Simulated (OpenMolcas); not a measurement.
# Ir⁵⁺ among point charges: CASSCF and CASPT2 levels and susceptibility, part 2 of 2

Aim: the splitting of the states of Ir⁵⁺ in the field of 6 point charges, its lowest levels with spin-orbit coupling and its magnetic susceptibility.

OpenMolcas 26.06; ANO-RCC-VDZP, DKH2, active space 4 electrons in 5 orbitals (5d), orbitals: per spin and parity. Surroundings: 6 point charges of -1.7 e arranged as an octahedron (Oh), 2.27 Å from the ion. Earlier steps stand in the parts before.

## Step 7: CASPT2: IPEA 0.25, imaginary shift 0.1 (closed shells correlated: 5s 5p)

a.inp reads:

```
>>> COPY JOB001 $Project.JobIph
&CASPT2
Multistate=5 1 2 3 4 5
NoMult
Frozen=14 16
IPEA=0.25
Imaginary=0.1
MaxIter=60
WThr=0.0 0.3 0.05
PrWF=0.5
NoMix
>>> COPY JOB002 $Project.JobIph
&CASPT2
Multistate=45 1 2 3 4 5 6 7 8 9 10 11 12 13 14 15 16 17 18 19 20 21 22
23 24 25 26 27 28 29 30 31 32 33 34 35 36 37 38 39 40 41 42 43 44 45
NoMult
Frozen=14 16
IPEA=0.25
Imaginary=0.1
MaxIter=60
WThr=0.0 0.3 0.05
PrWF=0.5
NoMix
>>> COPY JOB003 $Project.JobIph
&CASPT2
Multistate=50 1 2 3 4 5 6 7 8 9 10 11 12 13 14 15 16 17 18 19 20 21 22
23 24 25 26 27 28 29 30 31 32 33 34 35 36 37 38 39 40 41 42 43 44 45 46
47 48 49 50
NoMult
Frozen=14 16
IPEA=0.25
Imaginary=0.1
MaxIter=60
WThr=0.0 0.3 0.05
PrWF=0.5
NoMix
```

Output:

```text
Orbital specifications:
      -----------------------

      Symmetry species                           1   2
                                                ag  au
      Frozen orbitals                           14  16
      Inactive orbitals                          1   3
      Active orbitals                            5   0
      Secondary orbitals                         7  13
      Deleted orbitals                           0   0
      Number of basis functions                 27  32
Type of calculation                        SS-CASPT2
      Fock operator                              state-specific
      IPEA shift                                 0.25
      Real shift                                 0.00
      Imaginary shift                            0.10
      The input orbitals will be transformed to quasi-canonical
Reference energy:      -17817.0668188033
      E2 (Non-variational):      -0.1534332350
      Shift correction:          -0.0000613266
      E2 (Variational):          -0.1534945617
      Total energy:          -17817.2203133650
      Residual norm:              0.0000007999
      Reference weight:           0.97107
      Contributions to the CASPT2 correlation energy
      Active & Virtual Only:         -0.0211980974
      One Inactive Excited:          -0.0774908499
      Two Inactive Excited:          -0.0547442877
Reference energy:      -17817.0668188033
      E2 (Non-variational):      -0.1534339375
      Shift correction:          -0.0000613276
      E2 (Variational):          -0.1534952651
      Total energy:          -17817.2203140684
      Residual norm:              0.0000008013
      Reference weight:           0.97107
      Contributions to the CASPT2 correlation energy
      Active & Virtual Only:         -0.0211981009
      One Inactive Excited:          -0.0774915567
      Two Inactive Excited:          -0.0547442799
::    CASPT2 Root  1     Total energy: -17817.22031336
::    CASPT2 Root  2     Total energy: -17817.22031407
::    CASPT2 Root  3     Total energy: -17817.20318746
::    CASPT2 Root  4     Total energy: -17817.20318746
::    CASPT2 Root  5     Total energy: -17817.20318800
Orbital specifications:
      -----------------------

      Symmetry species                           1   2
                                                ag  au
      Frozen orbitals                           14  16
      Inactive orbitals                          1   3
      Active orbitals                            5   0
      Secondary orbitals                         7  13
      Deleted orbitals                           0   0
      Number of basis functions                 27  32
Type of calculation                        SS-CASPT2
      Fock operator                              state-specific
      IPEA shift                                 0.25
      Real shift                                 0.00
      Imaginary shift                            0.10
      The input orbitals will be transformed to quasi-canonical
Reference energy:      -17816.9858456611
      E2 (Non-variational):      -0.1562333772
      Shift correction:          -0.0000678782
      E2 (Variational):          -0.1563012554
      Total energy:          -17817.1421469165
      Residual norm:              0.0000003116
      Reference weight:           0.97022
      Contributions to the CASPT2 correlation energy
      Active & Virtual Only:         -0.0224914580
      One Inactive Excited:          -0.0799125449
      Two Inactive Excited:          -0.0538293742
Reference energy:      -17816.9858456611
      E2 (Non-variational):      -0.1562354338
      Shift correction:          -0.0000679764
      E2 (Variational):          -0.1563034102
      Total energy:          -17817.1421490713
      Residual norm:              0.0000003123
      Reference weight:           0.97021
      Contributions to the CASPT2 correlation energy
      Active & Virtual Only:         -0.0224942847
      One Inactive Excited:          -0.0799115307
      Two Inactive Excited:          -0.0538296183
::    CASPT2 Root  1     Total energy: -17817.14214692
::    CASPT2 Root  2     Total energy: -17817.14214907
::    CASPT2 Root  3     Total energy: -17817.14216503
::    CASPT2 Root  4     Total energy: -17817.13287682
::    CASPT2 Root  5     Total energy: -17817.13267752
::    CASPT2 Root  6     Total energy: -17817.13091822
::    CASPT2 Root  7     Total energy: -17817.13077768
::    CASPT2 Root  8     Total energy: -17817.13076966
::    CASPT2 Root  9     Total energy: -17817.12840682
::    CASPT2 Root 10     Total energy: -17817.12842593
::    CASPT2 Root 11     Total energy: -17817.12837789
::    CASPT2 Root 12     Total energy: -17817.12497569
::    CASPT2 Root 13     Total energy: -17817.11564777
::    CASPT2 Root 14     Total energy: -17817.11568172
::    CASPT2 Root 15     Total energy: -17817.11554109
::    CASPT2 Root 16     Total energy: -17817.11837681
::    CASPT2 Root 17     Total energy: -17817.11298622
::    CASPT2 Root 18     Total energy: -17817.11295514
::    CASPT2 Root 19     Total energy: -17817.11293020
::    CASPT2 Root 20     Total energy: -17817.11005366
::    CASPT2 Root 21     Total energy: -17817.11002569
::    CASPT2 Root 22     Total energy: -17817.10744443
::    CASPT2 Root 23     Total energy: -17817.10743499
::    CASPT2 Root 24     Total energy: -17817.10694715
::    CASPT2 Root 25     Total energy: -17817.09812467
::    CASPT2 Root 26     Total energy: -17817.09765617
::    CASPT2 Root 27     Total energy: -17817.09806484
::    CASPT2 Root 28     Total energy: -17817.09598998
::    CASPT2 Root 29     Total energy: -17817.09599010
::    CASPT2 Root 30     Total energy: -17817.09589432
Orbital specifications:
      -----------------------

      Symmetry species                           1   2
                                                ag  au
      Frozen orbitals                           14  16
      Inactive orbitals                          1   3
      Active orbitals                            5   0
      Secondary orbitals                         7  13
      Deleted orbitals                           0   0
      Number of basis functions                 27  32
Type of calculation                        SS-CASPT2
      Fock operator                              state-specific
      IPEA shift                                 0.25
      Real shift                                 0.00
      Imaginary shift                            0.10
      The input orbitals will be transformed to quasi-canonical
Reference energy:      -17816.9410374011
      E2 (Non-variational):      -0.1590544890
      Shift correction:          -0.0000663324
      E2 (Variational):          -0.1591208214
      Total energy:          -17817.1001582225
      Residual norm:              0.0000002058
      Reference weight:           0.96972
      Contributions to the CASPT2 correlation energy
      Active & Virtual Only:         -0.0225852139
      One Inactive Excited:          -0.0830225885
      Two Inactive Excited:          -0.0534466867
Reference energy:      -17816.9410374011
      E2 (Non-variational):      -0.1587750653
      Shift correction:          -0.0000660629
      E2 (Variational):          -0.1588411282
      Total energy:          -17817.0998785294
      Residual norm:              0.0000002050
      Reference weight:           0.96980
      Contributions to the CASPT2 correlation energy
      Active & Virtual Only:         -0.0224993932
      One Inactive Excited:          -0.0829124220
      Two Inactive Excited:          -0.0533632502
::    CASPT2 Root  1     Total energy: -17817.10015822
::    CASPT2 Root  2     Total energy: -17817.09987853
::    CASPT2 Root  3     Total energy: -17817.10026325
::    CASPT2 Root  4     Total energy: -17817.09875259
::    CASPT2 Root  5     Total energy: -17817.09858119
::    CASPT2 Root  6     Total energy: -17817.08985811
::    CASPT2 Root  7     Total energy: -17817.09058535
::    CASPT2 Root  8     Total energy: -17817.09028938
::    CASPT2 Root  9     Total energy: -17817.09041429
::    CASPT2 Root 10     Total energy: -17817.09073171
::    CASPT2 Root 11     Total energy: -17817.08627089
::    CASPT2 Root 12     Total energy: -17817.08655739
::    CASPT2 Root 13     Total energy: -17817.08628903
::    CASPT2 Root 14     Total energy: -17817.07365187
::    CASPT2 Root 15     Total energy: -17817.07384961
::    CASPT2 Root 16     Total energy: -17817.07370780
::    CASPT2 Root 17     Total energy: -17817.07583714
::    CASPT2 Root 18     Total energy: -17817.07595395
::    CASPT2 Root 19     Total energy: -17817.06678461
::    CASPT2 Root 20     Total energy: -17817.05783667
::    CASPT2 Root 21     Total energy: -17817.05865361
::    CASPT2 Root 22     Total energy: -17817.05865202
::    CASPT2 Root 23     Total energy: -17817.06468008
::    CASPT2 Root 24     Total energy: -17817.06534414
::    CASPT2 Root 25     Total energy: -17817.04284782
::    CASPT2 Root 26     Total energy: -17817.04637696
::    CASPT2 Root 27     Total energy: -17817.04633487
::    CASPT2 Root 28     Total energy: -17817.04636644
::    CASPT2 Root 29     Total energy: -17817.03204598
::    CASPT2 Root 30     Total energy: -17817.03204890
```

This run took 7.6 s in all on 1 thread of Arm Neoverse V1, shared host.

SS-CASPT2: lowest energy less the reference's lowest, -0.1535 hartree; reference weights 0.961 to 0.971.

States without spin-orbit coupling:

```
state  degeneracy  E (cm-1)  free-ion L (%)
   5E           2         0         D (100)
  5T2           3      3759         D (100)
  3T1           3     17154          H (70)
   3E           2     19212          H (97)
  3T1           3     19641          H (46)
  3T2           3     20172          H (67)
  3A2           1     20924         F (100)
  3A1           1     22373         G (100)
  3T1           3     22977          H (64)
  3T2           3     23562          F (57)
   3E           2     24202          G (92)
  3T1           3     24809          G (67)
  1T2           3     26384          I (62)
   1E           2     26698          I (88)
  3T1           3     26856          F (44)
  3T2           3     27293          G (86)
  1A1           1     28440          I (50)
  1T2           3     28506          I (51)
  1A2           1     28632          I (99)
   3E           2     29202          D (94)
  1T1           3     29397          I (60)
  3T2           3     30586          D (97)
   1E           2     31696          G (90)
  1T2           3     32170          I (83)
```

With spin-orbit coupling:

```json
{"E (cm-1)": "0", "Degeneracy": "1", "Label": "A1", "2S+1": "5"}
{"E (cm-1)": "5840", "Degeneracy": "3", "Label": "T1", "2S+1": "5"}
{"E (cm-1)": "10060", "Degeneracy": "2", "Label": "E", "2S+1": "5"}
{"E (cm-1)": "10880", "Degeneracy": "3", "Label": "T2", "2S+1": "5"}
{"E (cm-1)": "12980", "Degeneracy": "1", "Label": "A2", "2S+1": "5"}
{"E (cm-1)": "14790", "Degeneracy": "3", "Label": "T2", "2S+1": "5"}
{"E (cm-1)": "15540", "Degeneracy": "3", "Label": "T1", "2S+1": "5"}
{"E (cm-1)": "16930", "Degeneracy": "1", "Label": "A1", "2S+1": "5"}
{"E (cm-1)": "17160", "Degeneracy": "2", "Label": "E", "2S+1": "5"}
{"E (cm-1)": "17310", "Degeneracy": "3", "Label": "T1", "2S+1": "5"}
{"E (cm-1)": "17420", "Degeneracy": "3", "Label": "T2", "2S+1": "5"}
{"E (cm-1)": "22530", "Degeneracy": "1", "Label": "A1", "2S+1": "3"}
{"E (cm-1)": "24980", "Degeneracy": "3", "Label": "T2", "2S+1": "3"}
{"E (cm-1)": "25400", "Degeneracy": "2", "Label": "E", "2S+1": "3"}
{"E (cm-1)": "26210", "Degeneracy": "3", "Label": "T1", "2S+1": "3"}
{"E (cm-1)": "28330", "Degeneracy": "3", "Label": "T1", "2S+1": "3"}
{"E (cm-1)": "28410", "Degeneracy": "1", "Label": "A1", "2S+1": "3"}
{"E (cm-1)": "30450", "Degeneracy": "3", "Label": "T2", "2S+1": "3"}
{"E (cm-1)": "30720", "Degeneracy": "3", "Label": "T2", "2S+1": "3"}
{"E (cm-1)": "31170", "Degeneracy": "2", "Label": "E", "2S+1": "3"}
{"E (cm-1)": "31300", "Degeneracy": "3", "Label": "T1", "2S+1": "3"}
{"E (cm-1)": "32390", "Degeneracy": "3", "Label": "T1", "2S+1": "3"}
{"E (cm-1)": "32700", "Degeneracy": "2", "Label": "E", "2S+1": "3"}
{"E (cm-1)": "33010", "Degeneracy": "1", "Label": "A2", "2S+1": "3"}
```

Powder χT (cm³ K/mol): 0.00 at 2 K, 0.00 at 5 K, 0.00 at 10 K, 0.00 at 20 K, 0.01 at 50 K, 0.01 at 100 K, 0.02 at 150 K, 0.03 at 200 K, 0.04 at 250 K, 0.04 at 300 K.

## Step 8: The methods side by side

A. CASSCF
B. SS-CASPT2, IPEA 0.25, imaginary shift 0.1 (closed shells correlated: 5s 5p)

```csv
method,ground state,first state of that spin (cm-1),first gap with spin-orbit (cm-1),χT at 300 K
A,5E,5T2 3670,5500.7,0.05
B,5E,5T2 3759,5841.0,0.04
```

## Step 9: Summary of results

This closing draws on all 2 parts.

| quantity | value |
| --- | --- |
| method | SS-CASPT2, IPEA 0.25, imaginary shift 0.1 (closed shells correlated: 5s 5p) |
| spin-free ground state | 5E, 2-fold in its orbital part |
| first state of the same spin within the active space | 5T2 at 3760 cm⁻¹ |
| lowest level | 1-fold A1 |
| next level | 5841.0 cm⁻¹ |
| χT at 300 K | 0.04 cm³ K/mol |
| effective moment at 300 K | 0.59 μB |

Cost by method:

```
                                              method  time of its own steps  time with the reference
                                           A. CASSCF                   23 s                     23 s
B. SS-CASPT2, IPEA 0.25, imaginary shift 0.1, +5s 5p                  7.6 s                     31 s
```

Times are of one thread on a shared host.

**Reading.** The spin-free ground state (5E) comes to 100 % from free-ion D terms and keeps the highest spin of the shell. χT at 300 K is 0.04, against 3.01 cm³ K/mol for the spin alone, so spin-orbit coupling lowers it. An active space of the d shell alone favours high spin; real ions in strong fields can be low spin. CASPT2 does not keep the components of a term degenerate, and the means are used. An orbital doublet at a regular site is open to a Jahn-Teller distortion, which this geometry leaves out. The field of point charges can differ much from that of real complexes. With metal d orbitals alone active, the gaps between spin states are rough; where two lie within a few thousand cm-1, their order is open. This is an electrostatic model: the charges have no orbitals.
